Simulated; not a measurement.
# CaMg: varying the input, part 2 of 2

Aim: change settings of a sound input for CaMg at random, sound and unsound, see how each run ends, and step back from each failure until it runs.

DFT PBE, scalar-relativistic, plane waves, PAW for the reference; the trials change it, as their inputs show. The steps go on from the part before.

These settings were drawn at random to show what each does; none of the numbers is a converged property of the crystal.

The input of step 2, to which the differences refer:

```yaml
crystal:
  lattice:
    - [3.6681185438, 0.0, 0.0]
    - [-1.8340592719, 3.176683843, 0.0]
    - [0.0, 0.0, 5.622298]
  atoms:
    - { symbol: Ca, position: [0.0, 0.0, 0.5] }
    - { symbol: Mg, position: [0.66666667, 0.33333333, 0.0] }
basis:
  ecutwfc: 420
kpoints:
  mp_grid: { grid: [6, 6, 4] }
hamiltonian:
  xc: pbe
scf:
  occupations: { method: gaussian, width: 0.1 }
output:
  forces: true
  stress: true
  eigenvalues: true
```

**7. Trial 3**

The input, input.yaml:

```yaml
crystal:
  lattice:
    - [3.6681185438, 0.0, 0.0]
    - [-1.8340592719, 3.176683843, 0.0]
    - [0.0, 0.0, 5.622298]
  atoms:
    - { symbol: Ca, position: [0.0, 0.0, 0.5] }
    - { symbol: Mg, position: [0.6666666667, 0.3333333333, 0.0] }
basis:
  ecutwfc: "28 Ry"
kpoints:
  mp_grid: { grid: [6, 6, 4] }
hamiltonian:
  xc: pbe
scf:
  occupations: { method: fermi_dirac, width: 0.066 }
  lower_state_search: standard
  convergence: { dr2_threshold: "1e-7 eV" }
output:
  forces: true
  stress: true
  eigenvalues: true
```

Launch:

```
$ dft run input.yaml --threads 1 --pin off --max-ram 1331MiB --backend cpu --events-out ev --progress --plain --runs-dir out
```

What it wrote, cut to the lines that bear on the results:

```text
Warning: basis.ecutwfc = 380.959407443832 eV is below the records' recommended 420 eV, and the density's cutoff is lower with it unless basis.ecutrho_ratio is high enough to keep the records' density cutoff: compare with a run at a higher cutoff
Warning: output.stress: scf.convergence.dr2_threshold = 1e-7 eV (the SCF's general default) is looser than the 2e-10 eV advised for a printed stress (1e-10 eV for each atom of the cell: 2). What an SCF threshold leaves in a stress goes as its square root, and in the free energy as the [...]
Warning: RAYON_NUM_THREADS=1 ignored (pool sized by the plan → 1); use --threads N
[...]
Pseudopotentials: kind: paw
Pseudopotential: Ca, paw, valence charge 10, recommended cutoff 420 eV (normal), Ca.paw
Pseudopotential: Mg, paw, valence charge 10, recommended cutoff 420 eV (normal), Mg.paw
Functional definition: PBE
[...]
Crystal: 2 atoms, lattice volume = 65.514 Å³
Basis set: ecut = 380.959407443832 eV, 1103 PW (Γ), exchange–correlation on 48×48×72 points (8 copies of the dense FFT grid, shifted against one another)
Bands: 14, of which v1, the nominal top of the filled ones, is band 10 counted from 1 (9 counted from 0)
Symmetry: 12 space group operations
Space group: P-6m2 (ITA 187), of the structure as read, at distance tolerance 4.0e-5 Å
k-points: 21 of 144 (time reversal used)
[...]
SCF iter   1: F=—  HF=-3740.524429 eV  |F-HF|=—  |Δ(HF+E_count)|=         —  Δρ=1.08e-3  dr2=1.57e-3  ethr=1.77e-3  ⟨swp⟩=7.5  Hψ=2044  notcnv=0
[...]
SCF iter   7: F=-3740.525397 eV  HF=-3740.525397 eV  |F-HF|=5.78e-8  |Δ(HF+E_count)|=   7.36e-8  Δρ=5.61e-6  dr2=7.38e-8  ethr=5.00e-10  ⟨swp⟩=4.1  Hψ=951  notcnv=0
[...]
SCF converged after 7 iterations
Free energy (F): -3740.525397 eV
[...]
E sigma→0 (E₀):  -3740.514607 eV
Entropy (-TS):   -0.021581 eV (-10.790 meV/atom)
Fermi energy:    5.029575 eV
[...]
--- Forces (eV/Å), atoms counted from 1 ---
  atom   1  Ca    -0.00000000    -0.00000000     0.00000000
  atom   2  Mg    -0.00000000    -0.00000000     0.00000000
[...]
--- Stress (GPa, compression-positive) ---
        0.404728       0.000000       0.000000
        0.000000       0.404728       0.000000
        0.000000       0.000000      -0.707717
  P = ⅓ Tr σ = 0.0339 GPa (0.339 kbar)
--- Band table (eV; the first three rows and the last of 21) ---
  k-point 0: bands = ["-71.0970", "-37.8555", "-37.8555", "-37.8438", "-36.5896", "-17.6030", "-17.5000", "-17.5000", "-0.0853", "4.3123", "4.7203", "7.7390", "7.7390", "8.9919"]
[...]
```

Wall time 3 s (1 thread of an x86-64 CPU, shared host); peak memory 0.31 GiB.

The run converges in 7 SCF iterations on 21 irreducible k-points: energy 1.79 meV per atom above the reference, pressure 0.03 GPa, no gap on the mesh. It warns that the cutoff lies under the recommended one; that the typed SCF threshold is loose for the stress.

**8. Trial 4**

The input, input.yaml:

```yaml
crystal:
  lattice:
    - [3.6681185438, 0.0, 0.0]
    - [-1.8340592719, 3.176683843, 0.0]
    - [0.0, 0.0, 5.622298]
  atoms:
    - { symbol: Ca, position: [0.0, 0.0, 0.5] }
    - { symbol: Mg, position: [0.6666666667, 0.3333333333, 0.0] }
basis:
  ecutwfc: "18 Ry"
kpoints:
  mp_grid: { grid: [6, 6, 4] }
hamiltonian:
  xc: lda-pz81
scf:
  occupations: { method: gaussian, width: 0.1 }
  mixing: { algorithm: anderson, beta: 0.054, ndim: 2, preconditioner: ldos }
  max_iter: 40
output:
  forces: true
  stress: true
  eigenvalues: true
accuracy: low
```

Launch:

```
$ dft run input.yaml --threads 1 --pin off --max-ram 1331MiB --backend cpu --events-out ev --progress --plain --runs-dir out
```

What it wrote:

```text
Error: YAML parse error: error: line 14 column 7: hamiltonian.xc: unknown variant `lda-pz81`, expected one of `lda`, `lda-pw`, `pw92`, `pbe`, `pbesol`, `rpbe`, `revpbe`, `blyp`, `pbe0`, `revpbe0`, `b3lyp`, `b3lyp5`, `hse06`, `wpbeh`, `hiss`, `lc_wpbe`, `cam_b3lyp`, `hf`, `r2scan`, `r2scanh`, `r2scan0`, `r2scan50`
  --> <input>:14:7
   |
12 |   mp_grid: { grid: [6, 6, 4] }
13 | hamiltonian:
14 |   xc: lda-pz81
   |       ^ hamiltonian.xc: unknown variant `lda-pz81`, expected one of `lda`, `lda-pw`, `pw92`, `pbe`, `pbesol`, `rpbe`, `revpbe`, `blyp`, `pbe0`, `revpbe0`, `b3lyp`, `b3lyp5`, `hse06`, `wpbeh`, `hiss`, `lc_wpbe`, `cam_b3lyp`, `hf`, `r2scan`, `r2scanh`, `r2scan0`, `r2scan50`
15 | scf:
16 |   occupations: { method: gaussian, width: 0.1 }
   |
```

Run time: 0.03 s. Hardware: 1 thread, shared host; peak memory 0.05 GiB.

The program refuses the input.

**9. Trial 4, with the functional set back**

Edit input.yaml of step 8 so:

```diff
@@ -13,3 +13,3 @@
 hamiltonian:
-  xc: lda-pz81
+  xc: pbe
 scf:
```

Launch:

```
$ dft run input.yaml --threads 1 --pin off --max-ram 1331MiB --backend cpu --events-out ev --progress --plain --runs-dir out
```

What it wrote, cut to the lines that bear on the results:

```text
Warning: basis.ecutwfc = 244.902476213892 eV is below the records' recommended 420 eV, and the density's cutoff is lower with it unless basis.ecutrho_ratio is high enough to keep the records' density cutoff: compare with a run at a higher cutoff
Warning: RAYON_NUM_THREADS=1 ignored (pool sized by the plan → 1); use --threads N
[...]
Pseudopotentials: kind: paw
Pseudopotential: Ca, paw, valence charge 10, recommended cutoff 420 eV (normal), Ca.paw
Pseudopotential: Mg, paw, valence charge 10, recommended cutoff 420 eV (normal), Mg.paw
Functional definition: PBE
[...]
Crystal: 2 atoms, lattice volume = 65.514 Å³
Basis set: ecut = 244.902476213892 eV, 579 PW (Γ), exchange–correlation on 40×40×60 points (8 copies of the dense FFT grid, shifted against one another)
Bands: 14, of which v1, the nominal top of the filled ones, is band 10 counted from 1 (9 counted from 0)
Symmetry: 12 space group operations
Space group: P-6m2 (ITA 187), of the structure as read, at distance tolerance 4.0e-5 Å
[...]
SCF iter  29: F=-3740.040771 eV  HF=-3740.040771 eV  |F-HF|=6.89e-8  |Δ(HF+E_count)|=   2.23e-8  Δρ=1.70e-5  dr2=9.83e-8  ethr=5.00e-10  ⟨swp⟩=3.1  Hψ=761  notcnv=0
[...]
SCF converged after 29 iterations
Stability not checked: this state was not tested for a lower state beside it, because the mixer in use, unlike msr1, does not test its closes by its own steps (another_mixer; see scf.mixing.algorithm and scf.lower_state_search)
Free energy (F): -3740.040771 eV
[...]
E sigma→0 (E₀):  -3740.039195 eV
Entropy (-TS):   -0.003152 eV (-1.576 meV/atom)
Fermi energy:    5.028110 eV
[...]
--- Forces (eV/Å), atoms counted from 1 ---
  atom   1  Ca    -0.00000000    -0.00000000     0.00000000
  atom   2  Mg    -0.00000000    -0.00000000     0.00000000
[...]
--- Stress (GPa, compression-positive) ---
        0.547632      -0.000000       0.000000
       -0.000000       0.547632       0.000000
        0.000000       0.000000      -0.675063
  P = ⅓ Tr σ = 0.1401 GPa (1.401 kbar)
--- Band table (eV; the first three rows and the last of 21) ---
  k-point 0: bands = ["-71.3098", "-38.0633", "-38.0633", "-38.0383", "-36.7125", "-17.6838", "-17.5879", "-17.5879", "-0.0833", "4.3282", "4.7190", "7.7916", "7.7916", "9.0953"]
[...]
```

Wall time 4.1 s (1 thread of an x86-64 CPU, shared host); peak memory 0.28 GiB.

The run converges in 29 SCF iterations on 21 irreducible k-points: energy 239 meV per atom above the reference, pressure 0.14 GPa, no gap on the mesh. It warns that the cutoff lies under the recommended one.

**10. Trial 5**

Edit input.yaml of step 2 so:

```diff
@@ -7,5 +7,5 @@
     - { symbol: Ca, position: [0.0, 0.0, 0.5] }
-    - { symbol: Mg, position: [0.66666667, 0.33333333, 0.0] }
+    - { symbol: Mg, position: [0.6666666667, 0.3333333333, 0.0] }
 basis:
-  ecutwfc: 420
+  ecutwfc: 330
 kpoints:
@@ -16,2 +16,5 @@
   occupations: { method: gaussian, width: 0.1 }
+  mixing: { preconditioner: kerker }
+  initial_density: { chi_scale: 0, normalization: atom }
+  max_iter: 91
 output:
```

Launch:

```
$ dft run input.yaml --threads 1 --pin off --max-ram 1331MiB --backend cpu --events-out ev --progress --plain --runs-dir out
```

What it wrote, cut to the lines that bear on the results:

```text
Warning: basis.ecutwfc = 330 eV is below the records' recommended 420 eV, and the density's cutoff is lower with it unless basis.ecutrho_ratio is high enough to keep the records' density cutoff: compare with a run at a higher cutoff
Warning: RAYON_NUM_THREADS=1 ignored (pool sized by the plan → 1); use --threads N
[...]
Pseudopotentials: kind: paw
Pseudopotential: Ca, paw, valence charge 10, recommended cutoff 420 eV (normal), Ca.paw
Pseudopotential: Mg, paw, valence charge 10, recommended cutoff 420 eV (normal), Mg.paw
Functional definition: PBE
[...]
Crystal: 2 atoms, lattice volume = 65.514 Å³
Basis set: ecut = 330 eV, 905 PW (Γ), exchange–correlation on 48×48×72 points (8 copies of the dense FFT grid, shifted against one another)
Bands: 14, of which v1, the nominal top of the filled ones, is band 10 counted from 1 (9 counted from 0)
Symmetry: 12 space group operations
Space group: P-6m2 (ITA 187), of the structure as read, at distance tolerance 4.0e-5 Å
k-points: 21 of 144 (time reversal used)
[...]
SCF iter   1: F=—  HF=-3740.631140 eV  |F-HF|=—  |Δ(HF+E_count)|=         —  Δρ=1.39e-2  dr2=4.97e-1  ethr=3.10e-3  ⟨swp⟩=7.2  Hψ=2071  notcnv=0
[...]
SCF iter   7: F=-3740.513255 eV  HF=-3740.513255 eV  |F-HF|=3.22e-9  |Δ(HF+E_count)|=   1.01e-7  Δρ=1.14e-5  dr2=9.12e-8  ethr=5.00e-10  ⟨swp⟩=4.0  Hψ=1180  notcnv=0
[...]
SCF converged after 7 iterations
Free energy (F): -3740.513255 eV
[...]
E sigma→0 (E₀):  -3740.511680 eV
Entropy (-TS):   -0.003151 eV (-1.576 meV/atom)
Fermi energy:    5.016064 eV
[...]
--- Forces (eV/Å), atoms counted from 1 ---
  atom   1  Ca    -0.00000000    -0.00000000     0.00000000
  atom   2  Mg    -0.00000000    -0.00000000     0.00000000
[...]
--- Stress (GPa, compression-positive) ---
        0.411394      -0.000000       0.000000
        0.000000       0.411394       0.000000
        0.000000       0.000000      -0.805804
  P = ⅓ Tr σ = 0.0057 GPa (0.057 kbar)
--- Band table (eV; the first three rows and the last of 21) ---
  k-point 0: bands = ["-71.1057", "-37.8646", "-37.8646", "-37.8536", "-36.5934", "-17.6068", "-17.5008", "-17.5008", "-0.0854", "4.3134", "4.7199", "7.7422", "7.7422", "8.9940"]
[...]
```

It took 2.7 s on 1 thread of an x86-64 CPU, shared host; peak memory 0.28 GiB.

The run converges in 7 SCF iterations on 21 irreducible k-points: energy 3.26 meV per atom above the reference, pressure 0.01 GPa, no gap on the mesh. It warns that the cutoff lies under the recommended one.

**11. Results**

What follows sums up all 2 parts.

| trial | keys drawn | first outcome | set back | last run, energy against the reference (per atom) | its CPU time |
| --- | --- | --- | --- | --- | --- |
| 1 | the structure, the k-points, the search for lower states, the spin settings, the functional | converged | none | n/a | 7.6 s |
| 2 | the structure, the wavefunction cutoff, the SCF limits, the occupations, the task, the grid and accuracy keys | refused | the structure, the SCF limits | 131 meV | 2.2 s |
| 3 | the wavefunction cutoff, the SCF limits, the occupations, the search for lower states | converged | none | 1.79 meV | 2.9 s |
| 4 | the wavefunction cutoff, the SCF limits, the mixing, the functional, the grid and accuracy keys | refused | the functional | 239 meV | 3.9 s |
| 5 | the wavefunction cutoff, the mixing | converged | none | 3.26 meV | 2.6 s |

Of the 5 drawn inputs in this table 3 converged at once. Energies (at zero smearing) are compared only where functional, U, dispersion, potentials, charge, fields and number of atoms are the reference's. Settings here are deliberately varied, not converged.
